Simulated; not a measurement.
**Sr3Hg: one candidate structure**

Aim: relax Sr3Hg from this start, anti-BiF3 (D0_3) type (Fm-3m, No. 225), and see where it ends.

Program: an electronic-structure code. Level of theory: DFT PBE, scalar-relativistic, plane waves, PAW. These are calculated values, not measurements.

1 further run of the same task is left out (it didn't finish).

## Step 1: The structure to begin with

It takes space group Fm-3m (No. 225, cubic). Conventional cell: a = 9.106 Å, b = 9.106 Å, c = 9.106 Å, α = 90.00°, β = 90.00°, γ = 90.00°. Sr (site symmetry m-3m) is surrounded by 8 Sr at 3.94 Å. Sr (site symmetry -43m) has 4 Sr at 3.94 Å and 4 Hg at 3.94 Å as nearest neighbours. Hg (site symmetry m-3m) is surrounded by 8 Sr at 3.94 Å.

Coordinates:

```
CELL_PARAMETERS angstrom
0.00000 4.55286 4.55286
4.55286 0.00000 4.55286
4.55286 4.55286 0.00000
ATOMIC_POSITIONS crystal
Sr 0.50000 0.50000 0.50000
Sr 0.25000 0.25000 0.25000
Sr 0.75000 0.75000 0.75000
Hg 0.00000 0.00000 0.00000
```

This is candidate A: anti-BiF3 (D0_3) type (Fm-3m, No. 225).

## Step 2: Quick check of gap, pressure and forces (candidate A)

File input.yaml:

```yaml
crystal:
  lattice:
    - [0.0, 4.5528552397, 4.5528552397]
    - [4.5528552397, 0.0, 4.5528552397]
    - [4.5528552397, 4.5528552397, 0.0]
  atoms:
    - { symbol: Sr, position: [0.5, 0.5, 0.5] }
    - { symbol: Sr, position: [0.25, 0.25, 0.25] }
    - { symbol: Sr, position: [0.75, 0.75, 0.75] }
    - { symbol: Hg, position: [0.0, 0.0, 0.0] }
basis:
  ecutwfc: 420
kpoints:
  mp_grid: { grid: [4, 4, 4] }
hamiltonian:
  xc: pbe
scf:
  occupations: { method: gaussian, width: 0.1 }
  lower_state_search: "off"
output:
  forces: true
  stress: true
  eigenvalues: true
```

Run with:

```sh
$ dft run input.yaml --threads 1 --pin off --max-ram 2560MiB --backend cpu --events-out ev --progress --plain --runs-dir out
```

What it wrote (excerpt; [...] marks lines left out):

```text
[...]
SCF converged after 6 iterations
Free energy (F): -24446.155685 eV
[...]
E sigma→0 (E₀):  -24446.134519 eV
Entropy (-TS):   -0.042332 eV (-10.583 meV/atom)
Fermi energy:    6.197496 eV
[...]
--- Forces (eV/Å), atoms counted from 1 ---
  atom   1  Sr    -0.00000000     0.00000000    -0.00000000
  atom   2  Sr    -0.00000000    -0.00000000     0.00000000
  atom   3  Sr    -0.00000000     0.00000000     0.00000000
  atom   4  Hg     0.00000000    -0.00000000    -0.00000000
[...]
--- Stress (GPa, compression-positive) ---
       -1.618710       0.000000      -0.000000
        0.000000      -1.618710       0.000000
       -0.000000       0.000000      -1.618710
  P = ⅓ Tr σ = -1.6187 GPa (-16.187 kbar)
--- Band table (eV; the first three rows and the last of 8) ---
[...]
```

Run time: 1.3 s. Hardware: 1 thread of Intel Xeon 6975P-C (Granite Rapids), shared host; peak memory 0.44 GiB.

Read-out: pressure -1.6 GPa, largest force 0.00 eV/Å, gap on this mesh none (metal). The gap decides the next run's mesh: 10×10×10 points.

## Step 3: The relaxation (candidate A)

input.yaml, as its differences from that of step 2:

```diff
@@ -13,3 +13,3 @@
 kpoints:
-  mp_grid: { grid: [4, 4, 4] }
+  mp_grid: { grid: [10, 10, 10] }
 hamiltonian:
@@ -18,3 +18,2 @@
   occupations: { method: gaussian, width: 0.1 }
-  lower_state_search: "off"
 output:
@@ -23 +22,6 @@
   eigenvalues: true
+relax:
+  adjacent_minimum: "off"
+  f_tol: 0.01
+  max_steps: 80
+  cell: { stress_tol: 0.05 }
```

Run with:

```sh
$ dft run input.yaml --threads 1 --pin off --max-ram 2560MiB --backend cpu --events-out ev --progress --plain --runs-dir out
```

What it wrote:

```text
Warning: RAYON_NUM_THREADS=1 ignored (pool sized by the plan → 1); use --threads N
Engine: dft, x86_64-unknown-linux-gnu
Pseudopotentials: kind: paw
Pseudopotential: Sr, paw, valence charge 10, recommended cutoff 420 eV (normal), Sr.paw
Pseudopotential: Hg, paw, valence charge 20, recommended cutoff 420 eV (normal), Hg.paw
Functional definition: PBE
  parameter kappa = 0.804
  parameter beta = 0.06672455060314922
  exchange = pbe_x(kappa = kappa, mu = beta*pi^2/3)
  correlation = pbe_c(beta = beta)
Crystal: 4 atoms, lattice volume = 188.748 Å³
Basis set: ecut = 420 eV, 3695 PW (Γ), exchange–correlation on 90×90×90 points (8 copies of the dense FFT grid, shifted against one another)
Bands: 30, of which v1, the nominal top of the filled ones, is band 25 counted from 1 (24 counted from 0)
Symmetry: 48 space group operations
Space group: Fm-3m (ITA 225), of the structure as read, at distance tolerance 5.7e-5 Å
k-points: 47 of 1000
Non-local potential: Sr, projectors of the file, l = 0: 3, l = 1: 2, l = 2: 2
Non-local potential: Hg, projectors of the file, l = 0: 3, l = 1: 2, l = 2: 2, l = 3: 1
PAW form: soft (Blöchl's): semilocal exchange-correlation on the pseudo side does not see the compensation charge
PAW one-centre angular grid: Sr, 110 points (default); XC on 64 Gauss nodes
PAW one-centre angular grid: Hg, 590 points (default); XC on 64 Gauss nodes
Initial density: superposition of atomic densities (neutral atoms: chi_scale 0, normalization atom), corrected by the library's trained network
Initial wavefunctions: pseudopotential atomic-orbital guess
Functional: x = pbe(κ = 0.804, μ = 0.2195149727645171), c = pbe(β = 0.06672455060314922)
SCF iter   1: F=—  HF=-24446.271148 eV  |F-HF|=—  |Δ(HF+E_count)|=         —  Δρ=1.06e-3  dr2=2.13e-3  ethr=1.77e-3  ⟨swp⟩=9.5  Hψ=7021  notcnv=0
preconditioner: auto → Kerker (q_TF=auto, 2.186 Å⁻¹)  [metal: Δε(μ)=0.009 eV  Ē_g=5.296 eV  σ=0.100 eV  W_gap=0.05  n_scr=26 (ndim 8)  ℏωp=11.5 eV  f_vac=0.000  D(μ)=4.76/eV (n_scr^D=26)]
SCF iter   2: F=—  HF=-24446.275699 eV  |F-HF|=—  |Δ(HF+E_count)|=   4.55e-3  Δρ=6.54e-4  dr2=7.99e-4  ethr=4.27e-6  ⟨swp⟩=3.0  Hψ=3848  notcnv=0
SCF iter   3: F=—  HF=-24446.276494 eV  |F-HF|=—  |Δ(HF+E_count)|=   7.95e-4  Δρ=1.99e-4  dr2=9.58e-5  ethr=1.60e-6  ⟨swp⟩=2.9  Hψ=2233  notcnv=0
SCF iter   4: F=—  HF=-24446.276680 eV  |F-HF|=—  |Δ(HF+E_count)|=   1.86e-4  Δρ=7.23e-5  dr2=1.15e-5  ethr=1.92e-7  ⟨swp⟩=2.0  Hψ=1605  notcnv=0
SCF iter   5: F=—  HF=-24446.276682 eV  |F-HF|=—  |Δ(HF+E_count)|=   2.46e-6  Δρ=1.23e-5  dr2=5.41e-7  ethr=2.31e-8  ⟨swp⟩=2.0  Hψ=1608  notcnv=0
SCF iter   6: F=-24446.276682 eV  HF=-24446.276682 eV  |F-HF|=5.76e-9  |Δ(HF+E_count)|=   5.82e-8  Δρ=3.22e-6  dr2=2.81e-8  ethr=2.00e-10  ⟨swp⟩=9.2  Hψ=7504  notcnv=0
SCF 1 converged in 6 iterations: F = -24446.276682 eV  dr2 = 2.81e-8
relax step   1: F+E_penalty+E_count = -24446.27668249 eV  Δ(F+E_penalty+E_count) = +0.000e0 eV  max|allowed force component| = 4.163e-17 eV/Å  Δτ_max = 0.0000 Å  P = -1.491 GPa  Ω = 188.748 Å³  (6 SCF iters, dr2 threshold 1.00e-7 eV, accepted)
Crystal: 4 atoms, lattice volume = 180.368 Å³
Basis set: ecut = 420 eV, 3527 PW (Γ), exchange–correlation on 90×90×90 points (8 copies of the dense FFT grid, shifted against one another)
Initial density: handed on by an earlier stage of this run
Initial wavefunctions: those handed on with the density
iter 1 solved again at ethr=7.95e-5 eV; its pass at ethr=3.10e-3 eV (dr2=3.97e-2 eV) is discarded
SCF iter   1: F=—  HF=-24446.358730 eV  |F-HF|=—  |Δ(HF+E_count)|=         —  Δρ=2.75e-3  dr2=4.08e-2  ethr=7.95e-5  ⟨swp⟩=1.1  Hψ=7335  notcnv=0
preconditioner: auto → Kerker (q_TF=auto, 2.203 Å⁻¹)  [metal: Δε(μ)=0.016 eV  Ē_g=5.153 eV  σ=0.100 eV  W_gap=0.09  n_scr=26 (ndim 8)  ℏωp=11.7 eV  f_vac=0.000  D(μ)=3.97/eV (n_scr^D=26)]
SCF iter   2: F=—  HF=-24446.350010 eV  |F-HF|=—  |Δ(HF+E_count)|=   8.72e-3  Δρ=1.29e-3  dr2=1.11e-2  ethr=7.95e-5  ⟨swp⟩=2.0  Hψ=1717  notcnv=0
SCF iter   3: F=—  HF=-24446.347076 eV  |F-HF|=—  |Δ(HF+E_count)|=   2.93e-3  Δρ=3.93e-4  dr2=6.09e-4  ethr=2.22e-5  ⟨swp⟩=2.0  Hψ=1839  notcnv=0
SCF iter   4: F=—  HF=-24446.347041 eV  |F-HF|=—  |Δ(HF+E_count)|=   3.49e-5  Δρ=9.65e-5  dr2=2.20e-5  ethr=1.22e-6  ⟨swp⟩=2.3  Hψ=2083  notcnv=0
SCF iter   5: F=—  HF=-24446.347166 eV  |F-HF|=—  |Δ(HF+E_count)|=   1.24e-4  Δρ=2.74e-5  dr2=2.73e-6  ethr=4.39e-8  ⟨swp⟩=2.2  Hψ=2005  notcnv=0
SCF iter   6: F=-24446.347166 eV  HF=-24446.347166 eV  |F-HF|=9.71e-8  |Δ(HF+E_count)|=   1.04e-7  Δρ=5.49e-6  dr2=1.51e-7  ethr=8.00e-10  ⟨swp⟩=9.6  Hψ=7423  notcnv=0
SCF 2 converged in 6 iterations: F = -24446.347166 eV  dr2 = 1.51e-7
relax step   2: F+E_penalty+E_count = -24446.34716562 eV  Δ(F+E_penalty+E_count) = -7.048e-2 eV  max|allowed force component| = 3.238e-17 eV/Å  Δτ_max = 0.0000 Å  P = -1.170 GPa  Ω = 180.368 Å³  energy of the carried Pulay correction = +4.535e-4 eV  (6 SCF iters, dr2 threshold 4.00e-7 eV, accepted)
Crystal: 4 atoms, lattice volume = 155.335 Å³
Basis set: ecut = 420 eV, 3071 PW (Γ), exchange–correlation on 90×90×90 points (8 copies of the dense FFT grid, shifted against one another)
iter 1 solved again at ethr=8.92e-4 eV; its pass at ethr=3.10e-3 eV (dr2=4.46e-1 eV) is discarded
SCF iter   1: F=—  HF=-24446.536764 eV  |F-HF|=—  |Δ(HF+E_count)|=         —  Δρ=1.04e-2  dr2=4.55e-1  ethr=8.92e-4  ⟨swp⟩=1.0  Hψ=8106  notcnv=0
preconditioner: auto → Kerker (q_TF=auto, 2.259 Å⁻¹)  [metal: Δε(μ)=0.047 eV  Ē_g=4.952 eV  σ=0.100 eV  W_gap=0.26  n_scr=26 (ndim 8)  ℏωp=12.6 eV  f_vac=0.000  D(μ)=2.61/eV (n_scr^D=14)]
SCF iter   2: F=—  HF=-24446.438504 eV  |F-HF|=—  |Δ(HF+E_count)|=   9.83e-2  Δρ=4.51e-3  dr2=1.06e-1  ethr=8.92e-4  ⟨swp⟩=2.0  Hψ=1816  notcnv=0
SCF iter   3: F=—  HF=-24446.410939 eV  |F-HF|=—  |Δ(HF+E_count)|=   2.76e-2  Δρ=1.52e-3  dr2=7.68e-3  ethr=2.12e-4  ⟨swp⟩=2.0  Hψ=2083  notcnv=0
SCF iter   4: F=—  HF=-24446.409722 eV  |F-HF|=—  |Δ(HF+E_count)|=   1.22e-3  Δρ=3.55e-4  dr2=2.12e-4  ethr=1.54e-5  ⟨swp⟩=2.0  Hψ=1847  notcnv=0  defer=3
SCF iter   5: F=—  HF=-24446.409899 eV  |F-HF|=—  |Δ(HF+E_count)|=   1.77e-4  Δρ=1.06e-4  dr2=2.27e-5  ethr=4.25e-7  ⟨swp⟩=3.2  Hψ=2811  notcnv=0  defer=3
SCF iter   6: F=—  HF=-24446.409900 eV  |F-HF|=—  |Δ(HF+E_count)|=   3.67e-7  Δρ=2.20e-5  dr2=1.83e-6  ethr=4.55e-8  ⟨swp⟩=2.0  Hψ=2538  notcnv=0  defer=3
SCF iter   7: F=-24446.409899 eV  HF=-24446.409899 eV  |F-HF|=2.40e-8  |Δ(HF+E_count)|=   3.37e-7  Δρ=3.89e-6  dr2=4.81e-8  ethr=8.00e-10  ⟨swp⟩=9.7  Hψ=7199  notcnv=0
SCF 3 converged in 7 iterations: F = -24446.409899 eV  dr2 = 4.81e-8
relax step   3: F+E_penalty+E_count = -24446.40989920 eV  Δ(F+E_penalty+E_count) = -6.273e-2 eV  max|allowed force component| = 1.608e-16 eV/Å  Δτ_max = 0.0000 Å  P = +0.648 GPa  Ω = 155.335 Å³  energy of the carried Pulay correction = +1.940e-3 eV  (7 SCF iters, dr2 threshold 4.00e-7 eV, accepted)
Crystal: 4 atoms, lattice volume = 163.422 Å³
Basis set: ecut = 420 eV, 3143 PW (Γ), exchange–correlation on 90×90×90 points (8 copies of the dense FFT grid, shifted against one another)
iter 1 solved again at ethr=1.16e-4 eV; its pass at ethr=3.10e-3 eV (dr2=5.78e-2 eV) is discarded
SCF iter   1: F=—  HF=-24446.439154 eV  |F-HF|=—  |Δ(HF+E_count)|=         —  Δρ=3.55e-3  dr2=6.01e-2  ethr=1.16e-4  ⟨swp⟩=1.0  Hψ=7318  notcnv=0
preconditioner: auto → Kerker (q_TF=auto, 2.240 Å⁻¹)  [metal: Δε(μ)=0.023 eV  Ē_g=5.651 eV  σ=0.100 eV  W_gap=0.13  n_scr=26 (ndim 8)  ℏωp=12.3 eV  f_vac=0.000  D(μ)=2.33/eV (n_scr^D=14)]
SCF iter   2: F=—  HF=-24446.426076 eV  |F-HF|=—  |Δ(HF+E_count)|=   1.31e-2  Δρ=1.67e-3  dr2=1.62e-2  ethr=1.16e-4  ⟨swp⟩=2.0  Hψ=1706  notcnv=0
SCF iter   3: F=—  HF=-24446.421779 eV  |F-HF|=—  |Δ(HF+E_count)|=   4.30e-3  Δρ=4.90e-4  dr2=7.66e-4  ethr=3.25e-5  ⟨swp⟩=2.0  Hψ=1840  notcnv=0
SCF iter   4: F=—  HF=-24446.421684 eV  |F-HF|=—  |Δ(HF+E_count)|=   9.44e-5  Δρ=1.03e-4  dr2=1.97e-5  ethr=1.53e-6  ⟨swp⟩=2.0  Hψ=1986  notcnv=0
SCF iter   5: F=—  HF=-24446.421821 eV  |F-HF|=—  |Δ(HF+E_count)|=   1.36e-4  Δρ=2.70e-5  dr2=2.17e-6  ethr=3.95e-8  ⟨swp⟩=2.9  Hψ=2783  notcnv=0
SCF iter   6: F=-24446.421821 eV  HF=-24446.421821 eV  |F-HF|=6.42e-8  |Δ(HF+E_count)|=   1.47e-7  Δρ=4.73e-6  dr2=1.06e-7  ethr=8.00e-10  ⟨swp⟩=9.3  Hψ=7173  notcnv=0
SCF 4 converged in 6 iterations: F = -24446.421821 eV  dr2 = 1.06e-7
relax step   4: F+E_penalty+E_count = -24446.42182066 eV  Δ(F+E_penalty+E_count) = -1.192e-2 eV  max|allowed force component| = 1.023e-16 eV/Å  Δτ_max = 0.0000 Å  P = -0.119 GPa  Ω = 163.422 Å³  energy of the carried Pulay correction = +1.437e-3 eV  (6 SCF iters, dr2 threshold 4.00e-7 eV, accepted)
Crystal: 4 atoms, lattice volume = 162.112 Å³
iter 1 solved again at ethr=2.18e-6 eV; its pass at ethr=3.10e-3 eV (dr2=1.09e-3 eV) is discarded
SCF iter   1: F=—  HF=-24446.422728 eV  |F-HF|=—  |Δ(HF+E_count)|=         —  Δρ=5.66e-4  dr2=1.48e-3  ethr=2.18e-6  ⟨swp⟩=2.0  Hψ=7298  notcnv=0
preconditioner: auto → Kerker (q_TF=auto, 2.243 Å⁻¹)  [metal: Δε(μ)=0.062 eV  Ē_g=5.419 eV  σ=0.100 eV  W_gap=0.34  n_scr=26 (ndim 8)  ℏωp=12.4 eV  f_vac=0.000  D(μ)=2.48/eV (n_scr^D=14)]
SCF iter   2: F=—  HF=-24446.422419 eV  |F-HF|=—  |Δ(HF+E_count)|=   3.09e-4  Δρ=2.54e-4  dr2=3.65e-4  ethr=2.18e-6  ⟨swp⟩=2.0  Hψ=1785  notcnv=0
SCF iter   3: F=—  HF=-24446.422318 eV  |F-HF|=—  |Δ(HF+E_count)|=   1.00e-4  Δρ=8.03e-5  dr2=2.59e-5  ethr=7.29e-7  ⟨swp⟩=2.0  Hψ=1832  notcnv=0
SCF iter   4: F=—  HF=-24446.422430 eV  |F-HF|=—  |Δ(HF+E_count)|=   1.11e-4  Δρ=2.08e-5  dr2=7.26e-7  ethr=5.17e-8  ⟨swp⟩=2.1  Hψ=1855  notcnv=0
SCF iter   5: F=—  HF=-24446.422430 eV  |F-HF|=—  |Δ(HF+E_count)|=   1.84e-7  Δρ=5.97e-6  dr2=7.88e-8  ethr=1.45e-9  ⟨swp⟩=2.2  Hψ=1861  notcnv=0
SCF iter   6: F=-24446.422430 eV  HF=-24446.422430 eV  |F-HF|=6.48e-9  |Δ(HF+E_count)|=   9.51e-9  Δρ=1.48e-6  dr2=8.54e-9  ethr=7.09e-11  ⟨swp⟩=7.4  Hψ=6664  notcnv=0
SCF 5 converged in 6 iterations: F = -24446.422430 eV  dr2 = 8.54e-9
relax step   5: F+E_penalty+E_count = -24446.42242979 eV  Δ(F+E_penalty+E_count) = -6.091e-4 eV  max|allowed force component| = 1.446e-16 eV/Å  Δτ_max = 0.0000 Å  P = -0.009 GPa  Ω = 162.112 Å³  energy of the carried Pulay correction = +1.517e-3 eV  (6 SCF iters, dr2 threshold 3.55e-8 eV, accepted)
Initial wavefunctions: pseudopotential atomic-orbital guess (no wavefunctions were taken with the density)
iter 1 solved again at ethr=3.51e-7 eV; its pass at ethr=3.10e-3 eV (dr2=1.76e-4 eV) is discarded
SCF iter   1: F=—  HF=-24446.420876 eV  |F-HF|=—  |Δ(HF+E_count)|=         —  Δρ=1.57e-4  dr2=6.48e-6  ethr=3.51e-7  ⟨swp⟩=4.1  Hψ=11637  notcnv=0
preconditioner: auto → Kerker (q_TF=auto, 2.243 Å⁻¹)  [metal: Δε(μ)=0.060 eV  Ē_g=5.451 eV  σ=0.100 eV  W_gap=0.32  n_scr=26 (ndim 8)  ℏωp=12.4 eV  f_vac=0.000  D(μ)=2.45/eV (n_scr^D=14)]
SCF iter   2: F=—  HF=-24446.420898 eV  |F-HF|=—  |Δ(HF+E_count)|=   2.28e-5  Δρ=7.89e-5  dr2=1.49e-6  ethr=1.30e-8  ⟨swp⟩=2.1  Hψ=2473  notcnv=0
SCF iter   3: F=—  HF=-24446.421010 eV  |F-HF|=—  |Δ(HF+E_count)|=   1.12e-4  Δρ=1.22e-5  dr2=3.57e-8  ethr=2.98e-9  ⟨swp⟩=2.0  Hψ=2549  notcnv=0
SCF iter   4: F=—  HF=-24446.421010 eV  |F-HF|=—  |Δ(HF+E_count)|=   7.07e-8  Δρ=7.76e-7  dr2=9.00e-10  ethr=7.15e-11  ⟨swp⟩=2.0  Hψ=2044  notcnv=0
SCF iter   5: F=-24446.421010 eV  HF=-24446.421010 eV  |F-HF|=1.09e-11  |Δ(HF+E_count)|=  4.18e-10  Δρ=9.78e-8  dr2=2.24e-11  ethr=1.00e-12  ⟨swp⟩=4.6  Hψ=7223  notcnv=0
SCF 6 converged in 5 iterations: F = -24446.421010 eV  dr2 = 2.24e-11
relax step   6: F+E_penalty+E_count = -24446.42101038 eV  Δ(F+E_penalty+E_count) = +1.419e-3 eV  max|allowed force component| = 1.249e-16 eV/Å  Δτ_max = 0.0000 Å  P = -0.012 GPa  Ω = 162.112 Å³  stress off target by 1.19e-2 GPa  SCF on the basis re-selected at this cell (its energy is not comparable with the rows above)  (5 SCF iters)
basis re-selected at this cell: Δ(F+E_penalty+E_count) = +1.419e-3 eV, ΔP = -0.002 GPa vs the last step (what re-selecting the basis moved, of the pressure what is left beyond the Pulay correction that the steps carried, after the strain that the cell walked since its last selection, with what the two solves' SCF thresholds leave and, on support functions, any second-order correction that the steps lacked; it is no measure of the basis error at this ecutwfc). This SCF's stress stands 1.19e-2 GPa from its target on what of the cell is left free (relax.cell.stress_tol is 5.00e-2 GPa) and its largest allowed force component is 1.25e-16 eV/Å (relax.f_tol is 1.00e-2 eV/Å): within both
SCF converged after 5 iterations
Free energy (F): -24446.421010 eV
Harris-Foulkes:  -24446.421010 eV  (|F-HF|=1.09e-11)
Internal energy: -24446.408777 eV  (E = F + TS)
E sigma→0 (E₀):  -24446.414894 eV
Entropy (-TS):   -0.012233 eV (-3.058 meV/atom)
Fermi energy:    7.551534 eV
--- Per-component energies (eV) ---
  E_band       = -861.296735
  E_kinetic    = 1331.111386
  E_local      = -5790.851464  (includes V_loc(G=0)·N_el)
  E_nonlocal   = 679.009848
  E_hartree    = 2112.467950
  E_xc         = -736.527122
  E_vxc        = -743.277328  (∫ρ·V_xc dr)
  E_paw        = -18027.612368  (= ΣΔE_a)
  E_vpaw       = -562.225980  (= ΣTr[D̂ρ^β])
  E_aug_tail   = 0.000924  (compensation charges beyond the density's cutoff)
  E_ewald      = -4014.007931
  E_smearing   = -0.012233  (= −TS)
  E_closure    = -0.000000  (closes the sum)
  Σ components = -24446.421010   (vs F -24446.421010, Δ=0.00e0)
--- Forces (eV/Å), atoms counted from 1 ---
  atom   1  Sr     0.00000000    -0.00000000    -0.00000000
  atom   2  Sr    -0.00000000     0.00000000     0.00000000
  atom   3  Sr    -0.00000000    -0.00000000    -0.00000000
  atom   4  Hg     0.00000000     0.00000000    -0.00000000
  max |Σ_I F_I| component: 4.63e-17 eV/Å
--- Stress (GPa, compression-positive) ---
       -0.011876      -0.000000       0.000000
        0.000000      -0.011876      -0.000000
        0.000000      -0.000000      -0.011876
  P = ⅓ Tr σ = -0.0119 GPa (-0.119 kbar)
--- Band table (eV; the first three rows and the last of 47) ---
  k-point 0: bands = ["-107.2145", "-55.6306", "-55.6306", "-55.6306", "-29.0373", "-28.7470", "-28.7395", "-11.1085", "-11.1085", "-11.1085", "-10.7998", "-10.7998", "-10.7998", "-10.6772", "-10.6772", "-10.6772", "0.9957", "0.9957", "0.9957", "1.0115", "1.0115", "2.2573", "7.4687", "7.4687", "7.4687", "7.5738", "7.8252", "7.8252", "8.7155", "8.7155"]
  k-point 1: bands = ["-107.2145", "-55.6306", "-55.6306", "-55.6306", "-29.0369", "-28.7471", "-28.7398", "-11.1110", "-11.1110", "-11.1102", "-10.7962", "-10.7962", "-10.7911", "-10.6849", "-10.6783", "-10.6783", "0.9940", "0.9958", "0.9958", "1.0128", "1.0128", "2.3197", "6.8296", "7.4062", "7.4062", "7.9456", "7.9456", "8.2708", "8.6186", "8.7046"]
  k-point 2: bands = ["-107.2145", "-55.6306", "-55.6306", "-55.6306", "-29.0361", "-28.7471", "-28.7407", "-11.1172", "-11.1172", "-11.1130", "-10.7869", "-10.7869", "-10.7697", "-10.7055", "-10.6813", "-10.6813", "0.9893", "0.9960", "0.9960", "1.0162", "1.0162", "2.4961", "6.2308", "7.3244", "7.3244", "8.1834", "8.1834", "8.3393", "8.6847", "8.6847"]
  k-point 46: bands = ["-107.2145", "-55.6306", "-55.6306", "-55.6306", "-29.0329", "-28.7462", "-28.7449", "-11.1640", "-11.1304", "-11.1014", "-10.8158", "-10.7128", "-10.7116", "-10.7109", "-10.7096", "-10.7079", "0.9760", "0.9871", "0.9995", "1.0121", "1.0289", "3.2767", "5.9484", "6.3430", "6.4981", "7.9487", "8.3944", "8.5557", "9.0490", "9.3039"]
--- Relaxed structure (5 steps of the walk, 5 accepted, 1 SCFs on fresh bases) ---
  F+E_penalty+E_count = -24446.42101038 eV   max|allowed force component| = 1.249e-16 eV/Å   (the final SCF, on the basis selected at the relaxed cell)
  cell:  # Å, volume = 162.1122 Å³
    - [2.2371867975912215e-33, 4.327747093921489, 4.327747093921489]
    - [4.327747093921489, 7.467904491732586e-34, 4.327747093921489]
    - [4.327747093921489, 4.327747093921489, -5.09537203289559e-34]
  atoms:
    - { symbol: Sr, position: [0.5, 0.5, 0.5] }
    - { symbol: Sr, position: [0.25, 0.25, 0.25] }
    - { symbol: Sr, position: [0.7499999999999999, 0.7499999999999999, 0.7499999999999999] }
    - { symbol: Hg, position: [-1.650202469567357e-33, 1.6495415072965025e-33, 1.155582370211053e-33] }
```

Run time: 38 s. Hardware: 1 thread of Intel Xeon 6975P-C (Granite Rapids), shared host; peak memory 0.58 GiB.

Relaxation path:

| step | energy from step 1 (eV/cell) | largest force component (eV/Å) | pressure (GPa) | volume (Å³) |
| --- | --- | --- | --- | --- |
| 1 | 0.0000 | 0.0000 | -1.49 | 188.75 |
| 2 | -0.0705 | 0.0000 | -1.17 | 180.37 |
| 3 | -0.1332 | 0.0000 | 0.65 | 155.33 |
| 4 | -0.1451 | 0.0000 | -0.12 | 163.42 |
| 5 | -0.1457 | 0.0000 | -0.01 | 162.11 |
| 6 | -0.1443 | 0.0000 | -0.01 | 162.11 |

Step 1 is the start. Step 6 repeats the geometry before it on a plane-wave basis chosen anew for that cell, so its energy need not be comparable with the rows above.

Lengths and angles in the start's conventional setting:

|  | before | after | change |
| --- | --- | --- | --- |
| a (Å) | 9.106 | 8.655 | -4.9 % |
| b (Å) | 9.106 | 8.655 | -4.9 % |
| c (Å) | 9.106 | 8.655 | -4.9 % |
| volume (Å³/atom) | 47.19 | 40.53 | -14.1 % |
| shortest distance (Å) | 3.943 | 3.748 | -4.9 % |
| space group (0.01 Å) | Fm-3m | Fm-3m | same |

Forces and stress were held to the start's 48 operations: a distortion of lower symmetry was not tested.

[end of part 1 of 2]
